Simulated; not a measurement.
# Tm3C2: from a guess to a relaxed structure, part 2 of 3

Aim: relax a trial structure of Tm3C2 and see where it ends.

DFT PBE, scalar-relativistic, plane waves, PAW; 4f electrons in the core of a trivalent norm-conserving potential. The steps go on from the part before.

## 3. Coarse relaxation

Contents of input.yaml:

```yaml
crystal:
  lattice:
    - [3.52586148, 0.0, 0.0]
    - [0.0, 3.52586148, 0.0]
    - [0.0, 0.0, 7.20707028]
  atoms:
    - { symbol: Tm, position: [0.0, 0.5, 0.36525381] }
    - { symbol: Tm, position: [0.5, 0.0, 0.63474619] }
    - { symbol: Tm, position: [0.5, 0.5, 0.0] }
    - { symbol: C, position: [0.5, 0.0, 0.26215757] }
    - { symbol: C, position: [0.0, 0.5, 0.73784243] }
basis:
  ecutwfc: 690
kpoints:
  mp_grid: { grid: [6, 6, 4] }
hamiltonian:
  xc: pbe
  pseudopotentials:
    kind: paw
    paw: { Tm: "pseudopotentials/pbe/nc/lanthanide_3plus/Tm.nc.paw" }
scf:
  occupations: { method: gaussian, width: 0.1 }
  lower_state_search: "off"
output:
  forces: true
  stress: true
  eigenvalues: true
relax:
  adjacent_minimum: "off"
  f_tol: 0.04
  max_steps: 70
  cell: { stress_tol: 0.4 }
```

Run with:

```
dft run input.yaml --threads 1 --pin off --max-ram 2560MiB --backend cpu --events-out ev --progress --plain --runs-dir out
```

The log of the run:

```text
Warning: RAYON_NUM_THREADS=1 ignored (pool sized by the plan → 1); use --threads N
Tm: read from a norm-conserving record beside PAW files; such a site has no one-centre terms, and under a hybrid no exact exchange with its core (scaled_semilocal), whatever hamiltonian.pseudopotentials.frozen_core_exchange says
Engine: dft, aarch64-unknown-linux-gnu
Pseudopotentials: kind: paw
Pseudopotential: Tm, nc, valence charge 11, recommended cutoff 680.284656 eV (normal), <dir>
Pseudopotential: C, paw, valence charge 4, recommended cutoff 420 eV (normal), C.paw
Functional definition: PBE
  parameter kappa = 0.804
  parameter beta = 0.06672455060314922
  exchange = pbe_x(kappa = kappa, mu = beta*pi^2/3)
  correlation = pbe_c(beta = beta)
Crystal: 5 atoms, lattice volume = 89.596 Å³
Basis set: ecut = 690 eV, 3719 PW (Γ), exchange–correlation on 64×64×128 points (8 copies of the dense FFT grid, shifted against one another)
Bands: 26, of which v1, the nominal top of the filled ones, is band 21 counted from 1 (20 counted from 0)
Symmetry: 8 space group operations
Space group: P-4m2 (ITA 115), of the structure as read, at distance tolerance 4.5e-5 Å
k-points: 30 of 144 (time reversal used)
Non-local potential: Tm, projectors of the file, l = 0: 2, l = 1: 2, l = 2: 2, l = 3: 1
Non-local potential: C, projectors of the file, l = 0: 2, l = 1: 2, l = 2: 1
PAW form: soft (Blöchl's): semilocal exchange-correlation on the pseudo side does not see the compensation charge
PAW one-centre angular grid: C, 110 points (default); XC on 64 Gauss nodes
Initial density: superposition of atomic densities (chi_scale 0.1, normalization cell, long waves kept (reshape's long-wave potential 0.01 eV rms))
Initial wavefunctions: pseudopotential atomic-orbital guess
Functional: x = pbe(κ = 0.804, μ = 0.2195149727645171), c = pbe(β = 0.06672455060314922)
SCF iter   1: F=—  HF=-4246.468413 eV  |F-HF|=—  |Δ(HF+E_count)|=         —  Δρ=5.46e-2  dr2=8.47e0  ethr=3.10e-3  ⟨swp⟩=4.6  Hψ=3110  notcnv=0
preconditioner: auto → Kerker (q_TF=auto, 2.395 Å⁻¹)  [metal: Δε(μ)=0.018 eV  Ē_g=6.236 eV  σ=0.100 eV  W_gap=0.10  n_scr=16 (ndim 8)  ℏωp=16.2 eV  f_vac=0.000  D(μ)=3.80/eV (n_scr^D=38)]
SCF iter   2: F=—  HF=-4245.269205 eV  |F-HF|=—  |Δ(HF+E_count)|=    1.20e0  Δρ=2.59e-2  dr2=2.52e0  ethr=3.10e-3  ⟨swp⟩=2.7  Hψ=1448  notcnv=0  defer=17
SCF iter   3: F=—  HF=-4244.983714 eV  |F-HF|=—  |Δ(HF+E_count)|=   2.85e-1  Δρ=1.08e-2  dr2=1.92e-1  ethr=3.10e-3  ⟨swp⟩=2.3  Hψ=1005  notcnv=0  defer=17
SCF iter   4: F=—  HF=-4244.954459 eV  |F-HF|=—  |Δ(HF+E_count)|=   2.93e-2  Δρ=4.51e-3  dr2=3.25e-2  ethr=4.69e-4  ⟨swp⟩=1.9  Hψ=915  notcnv=0  defer=15
SCF iter   5: F=—  HF=-4244.951662 eV  |F-HF|=—  |Δ(HF+E_count)|=   2.80e-3  Δρ=1.84e-3  dr2=2.15e-2  ethr=7.93e-5  ⟨swp⟩=2.3  Hψ=1100  notcnv=0  defer=10
SCF iter   6: F=—  HF=-4244.950505 eV  |F-HF|=—  |Δ(HF+E_count)|=   1.16e-3  Δρ=1.05e-3  dr2=5.01e-3  ethr=5.25e-5  ⟨swp⟩=1.8  Hψ=867  notcnv=0  defer=10
SCF iter   7: F=—  HF=-4244.950263 eV  |F-HF|=—  |Δ(HF+E_count)|=   2.42e-4  Δρ=5.70e-4  dr2=1.61e-3  ethr=1.22e-5  ⟨swp⟩=1.0  Hψ=795  notcnv=0  defer=10
SCF iter   8: F=—  HF=-4244.950145 eV  |F-HF|=—  |Δ(HF+E_count)|=   1.18e-4  Δρ=1.86e-4  dr2=1.78e-4  ethr=3.94e-6  ⟨swp⟩=1.0  Hψ=770  notcnv=0  defer=10
SCF iter   9: F=—  HF=-4244.950134 eV  |F-HF|=—  |Δ(HF+E_count)|=   1.07e-5  Δρ=2.40e-5  dr2=2.55e-6  ethr=4.35e-7  ⟨swp⟩=1.3  Hψ=786  notcnv=0  defer=10
SCF iter  10: F=—  HF=-4244.950306 eV  |F-HF|=—  |Δ(HF+E_count)|=   1.72e-4  Δρ=4.20e-6  dr2=2.99e-8  ethr=2.44e-10  ⟨swp⟩=6.7  Hψ=3684  notcnv=0
SCF iter  11: F=-4244.950306 eV  HF=-4244.950306 eV  |F-HF|=1.62e-8  |Δ(HF+E_count)|=  7.42e-10  Δρ=2.64e-6  dr2=1.86e-8  ethr=7.30e-11  ⟨swp⟩=1.8  Hψ=2508  notcnv=0
SCF 1 converged in 11 iterations: F = -4244.950306 eV  dr2 = 1.86e-8
relax step   1: F+E_penalty+E_count = -4244.95030575 eV  Δ(F+E_penalty+E_count) = +0.000e0 eV  max|allowed force component| = 9.990e-1 eV/Å  Δτ_max = 0.0000 Å  P = -4.608 GPa  Ω = 89.596 Å³  (11 SCF iters, dr2 threshold 1.00e-7 eV, accepted)
Crystal: 5 atoms, lattice volume = 84.343 Å³
Basis set: ecut = 690 eV, 3469 PW (Γ), exchange–correlation on 64×64×128 points (8 copies of the dense FFT grid, shifted against one another)
Initial density: handed on by an earlier stage of this run
Initial wavefunctions: those handed on with the density
SCF iter   1: F=—  HF=-4245.311209 eV  |F-HF|=—  |Δ(HF+E_count)|=         —  Δρ=2.00e-2  dr2=1.78e0  ethr=3.10e-3  ⟨swp⟩=8.4  Hψ=4068  notcnv=0
preconditioner: auto → Kerker (q_TF=auto, 2.419 Å⁻¹)  [metal: Δε(μ)=0.017 eV  Ē_g=5.693 eV  σ=0.100 eV  W_gap=0.09  n_scr=16 (ndim 8)  ℏωp=16.7 eV  f_vac=0.000  D(μ)=3.89/eV (n_scr^D=38)]
SCF iter   2: F=—  HF=-4245.138678 eV  |F-HF|=—  |Δ(HF+E_count)|=   1.73e-1  Δρ=1.07e-2  dr2=4.96e-1  ethr=3.10e-3  ⟨swp⟩=1.1  Hψ=1022  notcnv=0
SCF iter   3: F=—  HF=-4245.071621 eV  |F-HF|=—  |Δ(HF+E_count)|=   6.71e-2  Δρ=1.46e-3  dr2=3.14e-3  ethr=1.21e-3  ⟨swp⟩=2.6  Hψ=1106  notcnv=0  defer=9
SCF iter   4: F=—  HF=-4245.070742 eV  |F-HF|=—  |Δ(HF+E_count)|=   8.79e-4  Δρ=6.71e-4  dr2=7.49e-4  ethr=7.67e-6  ⟨swp⟩=2.0  Hψ=1045  notcnv=0  defer=9
SCF iter   5: F=—  HF=-4245.070608 eV  |F-HF|=—  |Δ(HF+E_count)|=   1.34e-4  Δρ=2.20e-4  dr2=5.97e-5  ethr=1.83e-6  ⟨swp⟩=2.0  Hψ=1030  notcnv=0  defer=9
SCF iter   6: F=—  HF=-4245.070763 eV  |F-HF|=—  |Δ(HF+E_count)|=   1.55e-4  Δρ=6.47e-5  dr2=5.58e-6  ethr=1.46e-7  ⟨swp⟩=2.0  Hψ=1012  notcnv=0  defer=9
SCF iter   7: F=-4245.070763 eV  HF=-4245.070763 eV  |F-HF|=3.16e-8  |Δ(HF+E_count)|=   2.17e-7  Δρ=1.48e-5  dr2=2.72e-7  ethr=1.22e-9  ⟨swp⟩=5.2  Hψ=3410  notcnv=0
SCF 2 converged in 7 iterations: F = -4245.070763 eV  dr2 = 2.72e-7
relax step   2: F+E_penalty+E_count = -4245.07076292 eV  Δ(F+E_penalty+E_count) = -1.205e-1 eV  max|allowed force component| = 1.239e0 eV/Å  Δτ_max = 0.1991 Å  P = +0.949 GPa  Ω = 84.343 Å³  energy of the carried Pulay correction = +1.149e-2 eV  (7 SCF iters, dr2 threshold 5.00e-7 eV, accepted)
Crystal: 5 atoms, lattice volume = 79.377 Å³
Basis set: ecut = 690 eV, 3301 PW (Γ), exchange–correlation on 64×64×128 points (8 copies of the dense FFT grid, shifted against one another)
SCF iter   1: F=—  HF=-4245.590171 eV  |F-HF|=—  |Δ(HF+E_count)|=         —  Δρ=3.14e-2  dr2=4.91e0  ethr=3.10e-3  ⟨swp⟩=7.5  Hψ=3518  notcnv=0
preconditioner: auto → Kerker (q_TF=auto, 2.444 Å⁻¹)  [metal: Δε(μ)=0.041 eV  Ē_g=6.224 eV  σ=0.100 eV  W_gap=0.23  n_scr=16 (ndim 8)  ℏωp=17.2 eV  f_vac=0.000  D(μ)=4.51/eV (n_scr^D=46)]
SCF iter   2: F=—  HF=-4245.095007 eV  |F-HF|=—  |Δ(HF+E_count)|=   4.95e-1  Δρ=1.58e-2  dr2=1.30e0  ethr=3.10e-3  ⟨swp⟩=2.3  Hψ=1176  notcnv=0  defer=15
SCF iter   3: F=—  HF=-4244.923071 eV  |F-HF|=—  |Δ(HF+E_count)|=   1.72e-1  Δρ=3.81e-3  dr2=1.47e-2  ethr=3.10e-3  ⟨swp⟩=2.4  Hψ=1113  notcnv=0  defer=15
SCF iter   4: F=—  HF=-4244.921417 eV  |F-HF|=—  |Δ(HF+E_count)|=   1.65e-3  Δρ=1.64e-3  dr2=2.74e-3  ethr=3.58e-5  ⟨swp⟩=2.2  Hψ=1104  notcnv=0  defer=16
SCF iter   5: F=—  HF=-4244.921227 eV  |F-HF|=—  |Δ(HF+E_count)|=   1.90e-4  Δρ=4.63e-4  dr2=6.29e-4  ethr=6.68e-6  ⟨swp⟩=2.0  Hψ=960  notcnv=0  defer=16
SCF iter   6: F=—  HF=-4244.921168 eV  |F-HF|=—  |Δ(HF+E_count)|=   5.91e-5  Δρ=1.10e-4  dr2=1.39e-5  ethr=1.53e-6  ⟨swp⟩=1.9  Hψ=849  notcnv=0  defer=16
SCF iter   7: F=—  HF=-4244.921320 eV  |F-HF|=—  |Δ(HF+E_count)|=   1.52e-4  Δρ=3.51e-5  dr2=2.82e-6  ethr=3.38e-8  ⟨swp⟩=2.2  Hψ=1042  notcnv=0  defer=15
SCF iter   8: F=-4244.921319 eV  HF=-4244.921320 eV  |F-HF|=8.95e-8  |Δ(HF+E_count)|=   1.15e-7  Δρ=8.71e-6  dr2=1.43e-7  ethr=1.22e-9  ⟨swp⟩=6.6  Hψ=3337  notcnv=0
SCF 3 converged in 8 iterations: F = -4244.921319 eV  dr2 = 1.43e-7
relax step   3: F+E_penalty+E_count = -4244.92131949 eV  Δ(F+E_penalty+E_count) = +1.494e-1 eV  max|allowed force component| = 1.339e0 eV/Å  Δτ_max = 0.1941 Å  P = +11.169 GPa  Ω = 79.377 Å³  energy of the carried Pulay correction = +2.301e-2 eV  (8 SCF iters, dr2 threshold 5.00e-7 eV, rejected (line search))
Crystal: 5 atoms, lattice volume = 85.376 Å³
Basis set: ecut = 690 eV, 3525 PW (Γ), exchange–correlation on 64×64×128 points (8 copies of the dense FFT grid, shifted against one another)
SCF iter   1: F=—  HF=-4245.556092 eV  |F-HF|=—  |Δ(HF+E_count)|=         —  Δρ=2.26e-2  dr2=2.80e0  ethr=3.10e-3  ⟨swp⟩=7.4  Hψ=3567  notcnv=0
preconditioner: auto → Kerker (q_TF=auto, 2.414 Å⁻¹)  [metal: Δε(μ)=0.010 eV  Ē_g=5.484 eV  σ=0.100 eV  W_gap=0.06  n_scr=16 (ndim 8)  ℏωp=16.6 eV  f_vac=0.000  D(μ)=3.83/eV (n_scr^D=38)]
SCF iter   2: F=—  HF=-4245.300437 eV  |F-HF|=—  |Δ(HF+E_count)|=   2.56e-1  Δρ=9.85e-3  dr2=5.42e-1  ethr=3.10e-3  ⟨swp⟩=1.4  Hψ=1041  notcnv=0  defer=4
SCF iter   3: F=—  HF=-4245.234427 eV  |F-HF|=—  |Δ(HF+E_count)|=   6.60e-2  Δρ=3.31e-3  dr2=2.92e-2  ethr=1.32e-3  ⟨swp⟩=2.2  Hψ=979  notcnv=0  defer=12
SCF iter   4: F=—  HF=-4245.230759 eV  |F-HF|=—  |Δ(HF+E_count)|=   3.67e-3  Δρ=1.32e-3  dr2=2.44e-3  ethr=7.13e-5  ⟨swp⟩=2.0  Hψ=942  notcnv=0  defer=12
SCF iter   5: F=—  HF=-4245.230271 eV  |F-HF|=—  |Δ(HF+E_count)|=   4.88e-4  Δρ=3.46e-4  dr2=2.87e-4  ethr=5.94e-6  ⟨swp⟩=2.1  Hψ=1051  notcnv=0  defer=12
SCF iter   6: F=—  HF=-4245.230241 eV  |F-HF|=—  |Δ(HF+E_count)|=   3.04e-5  Δρ=1.16e-4  dr2=2.40e-5  ethr=7.00e-7  ⟨swp⟩=2.0  Hψ=960  notcnv=0  defer=12
SCF iter   7: F=—  HF=-4245.230258 eV  |F-HF|=—  |Δ(HF+E_count)|=   1.70e-5  Δρ=2.57e-5  dr2=1.01e-6  ethr=5.85e-8  ⟨swp⟩=2.2  Hψ=952  notcnv=0  defer=12
SCF iter   8: F=—  HF=-4245.230403 eV  |F-HF|=—  |Δ(HF+E_count)|=   1.45e-4  Δρ=5.07e-6  dr2=3.61e-8  ethr=2.46e-9  ⟨swp⟩=2.3  Hψ=1100  notcnv=0  defer=12
SCF iter   9: F=-4245.230403 eV  HF=-4245.230403 eV  |F-HF|=1.92e-10  |Δ(HF+E_count)|=   1.05e-9  Δρ=9.45e-7  dr2=1.10e-9  ethr=7.80e-12  ⟨swp⟩=7.6  Hψ=3289  notcnv=0
SCF 4 converged in 9 iterations: F = -4245.230403 eV  dr2 = 1.10e-9
relax step   4: F+E_penalty+E_count = -4245.23040317 eV  Δ(F+E_penalty+E_count) = -1.596e-1 eV  max|allowed force component| = 2.722e-1 eV/Å  Δτ_max = 0.0922 Å  P = +0.537 GPa  Ω = 85.376 Å³  energy of the carried Pulay correction = +9.175e-3 eV  (9 SCF iters, accepted)
Crystal: 5 atoms, lattice volume = 86.135 Å³
Basis set: ecut = 690 eV, 3573 PW (Γ), exchange–correlation on 64×64×128 points (8 copies of the dense FFT grid, shifted against one another)
iter 1 solved again at ethr=1.24e-4 eV; its pass at ethr=3.10e-3 eV (dr2=5.09e-2 eV) is discarded
SCF iter   1: F=—  HF=-4245.242147 eV  |F-HF|=—  |Δ(HF+E_count)|=         —  Δρ=3.09e-3  dr2=5.17e-2  ethr=1.24e-4  ⟨swp⟩=1.0  Hψ=3673  notcnv=0
preconditioner: auto → Kerker (q_TF=auto, 2.411 Å⁻¹)  [metal: Δε(μ)=0.021 eV  Ē_g=5.618 eV  σ=0.100 eV  W_gap=0.12  n_scr=16 (ndim 8)  ℏωp=16.5 eV  f_vac=0.000  D(μ)=5.64/eV (n_scr^D=54)]
SCF iter   2: F=—  HF=-4245.237294 eV  |F-HF|=—  |Δ(HF+E_count)|=   4.85e-3  Δρ=1.50e-3  dr2=1.09e-2  ethr=1.24e-4  ⟨swp⟩=1.0  Hψ=780  notcnv=0
SCF iter   3: F=—  HF=-4245.235923 eV  |F-HF|=—  |Δ(HF+E_count)|=   1.37e-3  Δρ=3.04e-4  dr2=1.33e-4  ethr=2.65e-5  ⟨swp⟩=1.9  Hψ=871  notcnv=0
SCF iter   4: F=—  HF=-4245.236071 eV  |F-HF|=—  |Δ(HF+E_count)|=   1.49e-4  Δρ=1.62e-4  dr2=3.07e-5  ethr=3.25e-7  ⟨swp⟩=2.0  Hψ=1037  notcnv=0
SCF iter   5: F=—  HF=-4245.236066 eV  |F-HF|=—  |Δ(HF+E_count)|=   5.06e-6  Δρ=3.51e-5  dr2=1.17e-6  ethr=7.48e-8  ⟨swp⟩=2.0  Hψ=1031  notcnv=0
SCF iter   6: F=-4245.236066 eV  HF=-4245.236066 eV  |F-HF|=1.17e-8  |Δ(HF+E_count)|=   4.87e-8  Δρ=7.78e-6  dr2=6.02e-8  ethr=1.22e-9  ⟨swp⟩=5.8  Hψ=3421  notcnv=0
SCF 5 converged in 6 iterations: F = -4245.236066 eV  dr2 = 6.02e-8
relax step   5: F+E_penalty+E_count = -4245.23606638 eV  Δ(F+E_penalty+E_count) = -5.663e-3 eV  max|allowed force component| = 1.674e-3 eV/Å  Δτ_max = 0.0247 Å  P = -0.185 GPa  Ω = 86.135 Å³  energy of the carried Pulay correction = +7.494e-3 eV  (6 SCF iters, dr2 threshold 5.00e-7 eV, accepted)
Basis set: ecut = 690 eV, 3573 PW (Γ), exchange–correlation on 64×64×120 points (8 copies of the dense FFT grid, shifted against one another)
Initial wavefunctions: pseudopotential atomic-orbital guess (no wavefunctions were taken with the density)
iter 1 solved again at ethr=2.11e-8 eV; its pass at ethr=3.10e-3 eV (dr2=8.65e-6 eV) is discarded
SCF iter   1: F=—  HF=-4245.230281 eV  |F-HF|=—  |Δ(HF+E_count)|=         —  Δρ=1.90e-4  dr2=1.86e-6  ethr=2.11e-8  ⟨swp⟩=3.4  Hψ=5596  notcnv=0
preconditioner: auto → Kerker (q_TF=auto, 2.411 Å⁻¹)  [metal: Δε(μ)=0.026 eV  Ē_g=5.613 eV  σ=0.100 eV  W_gap=0.15  n_scr=16 (ndim 8)  ℏωp=16.5 eV  f_vac=0.000  D(μ)=5.43/eV (n_scr^D=54)]
SCF iter   2: F=—  HF=-4245.230307 eV  |F-HF|=—  |Δ(HF+E_count)|=   2.55e-5  Δρ=9.88e-5  dr2=5.08e-7  ethr=4.55e-9  ⟨swp⟩=1.6  Hψ=1074  notcnv=0
SCF iter   3: F=—  HF=-4245.230309 eV  |F-HF|=—  |Δ(HF+E_count)|=   2.48e-6  Δρ=2.09e-6  dr2=3.30e-9  ethr=1.24e-9  ⟨swp⟩=2.1  Hψ=1306  notcnv=0
SCF iter   4: F=-4245.230309 eV  HF=-4245.230309 eV  |F-HF|=1.05e-10  |Δ(HF+E_count)|=  2.23e-10  Δρ=8.61e-7  dr2=7.74e-10  ethr=7.80e-12  ⟨swp⟩=5.2  Hψ=2815  notcnv=0
SCF 6 converged in 4 iterations: F = -4245.230309 eV  dr2 = 7.74e-10
relax step   6: F+E_penalty+E_count = -4245.23030916 eV  Δ(F+E_penalty+E_count) = +5.757e-3 eV  max|allowed force component| = 1.540e-3 eV/Å  Δτ_max = 0.0000 Å  P = -0.296 GPa  Ω = 86.135 Å³  stress off target by 3.18e-1 GPa  SCF on the basis re-selected at this cell (its energy is not comparable with the rows above)  (4 SCF iters)
basis re-selected at this cell: Δ(F+E_penalty+E_count) = +5.757e-3 eV, ΔP = -0.111 GPa vs the last step (what re-selecting the basis moved, of the pressure what is left beyond the Pulay correction that the steps carried, after the strain that the cell walked since its last selection, with what the two solves' SCF thresholds leave and, on support functions, any second-order correction that the steps lacked; it is no measure of the basis error at this ecutwfc). The dense FFT grid was sized anew with the basis: this SCF ran on 32×32×60 points, the steps before it on 32×32×64, so part of this shift can come from that change (see relax.cell in the input reference). This SCF's stress stands 3.18e-1 GPa from its target on what of the cell is left free (relax.cell.stress_tol is 4.00e-1 GPa) and its largest allowed force component is 1.54e-3 eV/Å (relax.f_tol is 4.00e-2 eV/Å): within both
SCF converged after 4 iterations
Free energy (F): -4245.230309 eV
Harris-Foulkes:  -4245.230309 eV  (|F-HF|=1.05e-10)
Internal energy: -4245.203177 eV  (E = F + TS)
E sigma→0 (E₀):  -4245.216743 eV
Entropy (-TS):   -0.027133 eV (-5.427 meV/atom)
Fermi energy:    12.267660 eV
--- Per-component energies (eV) ---
  E_band       = -318.874592
  E_kinetic    = 1114.767109
  E_local      = -1734.229446  (includes V_loc(G=0)·N_el)
  E_nonlocal   = -0.801798
  E_hartree    = 533.945438
  E_xc         = -1050.168986
  E_vxc        = -755.360283  (∫ρ·V_xc dr)
  E_paw        = -196.737729  (= ΣΔE_a)
  E_vpaw       = -11.140801  (= ΣTr[D̂ρ^β])
  E_aug_tail   = 0.000002  (compensation charges beyond the density's cutoff)
  E_ewald      = -2911.977765
  E_smearing   = -0.027133  (= −TS)
  E_closure    = -0.000000  (closes the sum)
  Σ components = -4245.230309   (vs F -4245.230309, Δ=0.00e0)
--- Forces (eV/Å), atoms counted from 1 ---
  atom   1  Tm     0.00000000     0.00000000     0.00097190
  atom   2  Tm     0.00000000     0.00000000    -0.00097190
  atom   3  Tm    -0.00000000    -0.00000000     0.00000000
  atom   4  C      0.00000000     0.00000000    -0.00153983
  atom   5  C      0.00000000     0.00000000     0.00153983
  max |Σ_I F_I| component: 1.45e-16 eV/Å
--- Stress (GPa, compression-positive) ---
       -0.318158      -0.000000       0.000000
       -0.000000      -0.318158      -0.000000
        0.000000      -0.000000      -0.252352
  P = ⅓ Tr σ = -0.2962 GPa (-2.962 kbar)
--- Band table (eV; the first three rows and the last of 30) ---
  k-point 0: bands = ["-40.3368", "-39.3224", "-39.2503", "-13.4131", "-13.1106", "-13.1106", "-12.6823", "-12.1465", "-12.1465", "-12.0359", "-11.8676", "-11.8676", "1.7597", "2.8100", "8.4316", "10.3617", "11.2020", "11.4778", "11.4778", "11.9871", "12.2171", "12.7293", "12.7293", "14.2513", "14.9333", "14.9333"]
  k-point 1: bands = ["-40.3367", "-39.3241", "-39.2487", "-13.4443", "-13.1087", "-13.1087", "-12.5752", "-12.1567", "-12.1567", "-12.1160", "-11.8593", "-11.8593", "1.9183", "2.6942", "8.1232", "10.0464", "11.3785", "11.6140", "11.6140", "12.2350", "12.5913", "12.5913", "12.7978", "14.0019", "14.6271", "14.6271"]
  k-point 2: bands = ["-40.3366", "-39.3258", "-39.2471", "-13.4717", "-13.1068", "-13.1068", "-12.3995", "-12.2686", "-12.1663", "-12.1663", "-11.8513", "-11.8513", "2.1876", "2.4666", "7.8792", "9.7591", "11.7930", "11.8245", "11.8245", "12.2844", "12.3714", "12.3714", "12.8067", "14.4036", "14.4036", "14.6181"]
  k-point 29: bands = ["-40.3099", "-39.2621", "-39.2621", "-13.4249", "-13.4249", "-13.3438", "-12.4665", "-12.3561", "-12.3235", "-12.3235", "-12.1468", "-12.0316", "3.0651", "3.0651", "9.4591", "9.5270", "10.7405", "10.7405", "11.0645", "11.1100", "12.4547", "12.4651", "13.2947", "13.2947", "13.7573", "17.4808"]
--- Relaxed structure (5 steps of the walk, 4 accepted, 1 SCFs on fresh bases) ---
  F+E_penalty+E_count = -4245.23030916 eV   max|allowed force component| = 1.540e-3 eV/Å   (the final SCF, on the basis selected at the relaxed cell)
  cell:  # Å, volume = 86.1347 Å³
    - [3.5118191960622096, -5.690807777779332e-35, 1.857611426066968e-18]
    - [-5.690807777779332e-35, 3.5118191960622096, -5.690807777779332e-35]
    - [3.7970680857818794e-18, -1.1632349097397402e-34, 6.9841566974830425]
  atoms:
    - { symbol: Tm, position: [6.835699188825311e-19, 0.5, 0.35320513767254824] }
    - { symbol: Tm, position: [0.5, -3.2773776655353514e-35, 0.6467948623274519] }
    - { symbol: Tm, position: [0.5, 0.5, -4.333342374871281e-34] }
    - { symbol: C, position: [0.5, -5.462296109225586e-36, 0.28685612855297093] }
    - { symbol: C, position: [1.4012491341558852e-18, 0.5, 0.7131438714470292] }
```

Wall time 60 s (1 thread of Arm Neoverse V2, shared host); peak memory 0.39 GiB.

The steps of the relaxation:

| step | energy from step 1 (eV/cell) | largest force component (eV/Å) | pressure (GPa) | volume (Å³) |
| --- | --- | --- | --- | --- |
| 1 | 0.0000 | 0.9990 | -4.61 | 89.60 |
| 2 | -0.1205 | 1.2386 | 0.95 | 84.34 |
| 3 | 0.0290 | 1.3389 | 11.17 | 79.38 |
| 4 | -0.2801 | 0.2722 | 0.54 | 85.38 |
| 5 | -0.2858 | 0.0017 | -0.19 | 86.13 |
| 6 | -0.2800 | 0.0015 | -0.30 | 86.13 |

Step 1 is the start. Step 6 repeats the geometry before it on a plane-wave basis chosen anew for that cell, so its energy need not be comparable with the rows above. Step 3 was tried and not accepted.

|  | before | after | change |
| --- | --- | --- | --- |
| a (Å) | 3.526 | 3.512 | -0.4 % |
| b (Å) | 3.526 | 3.512 | -0.4 % |
| c (Å) | 7.207 | 6.984 | -3.1 % |
| volume (Å³/atom) | 17.92 | 17.23 | -3.9 % |
| shortest distance (Å) | 2.584 | 2.514 | -2.7 % |
| space group (0.01 Å) | P-4m2 | P-4m2 | same |

Forces and stress were held to the start's 8 operations: a distortion of lower symmetry was not tested.

[end of part 2 of 3]
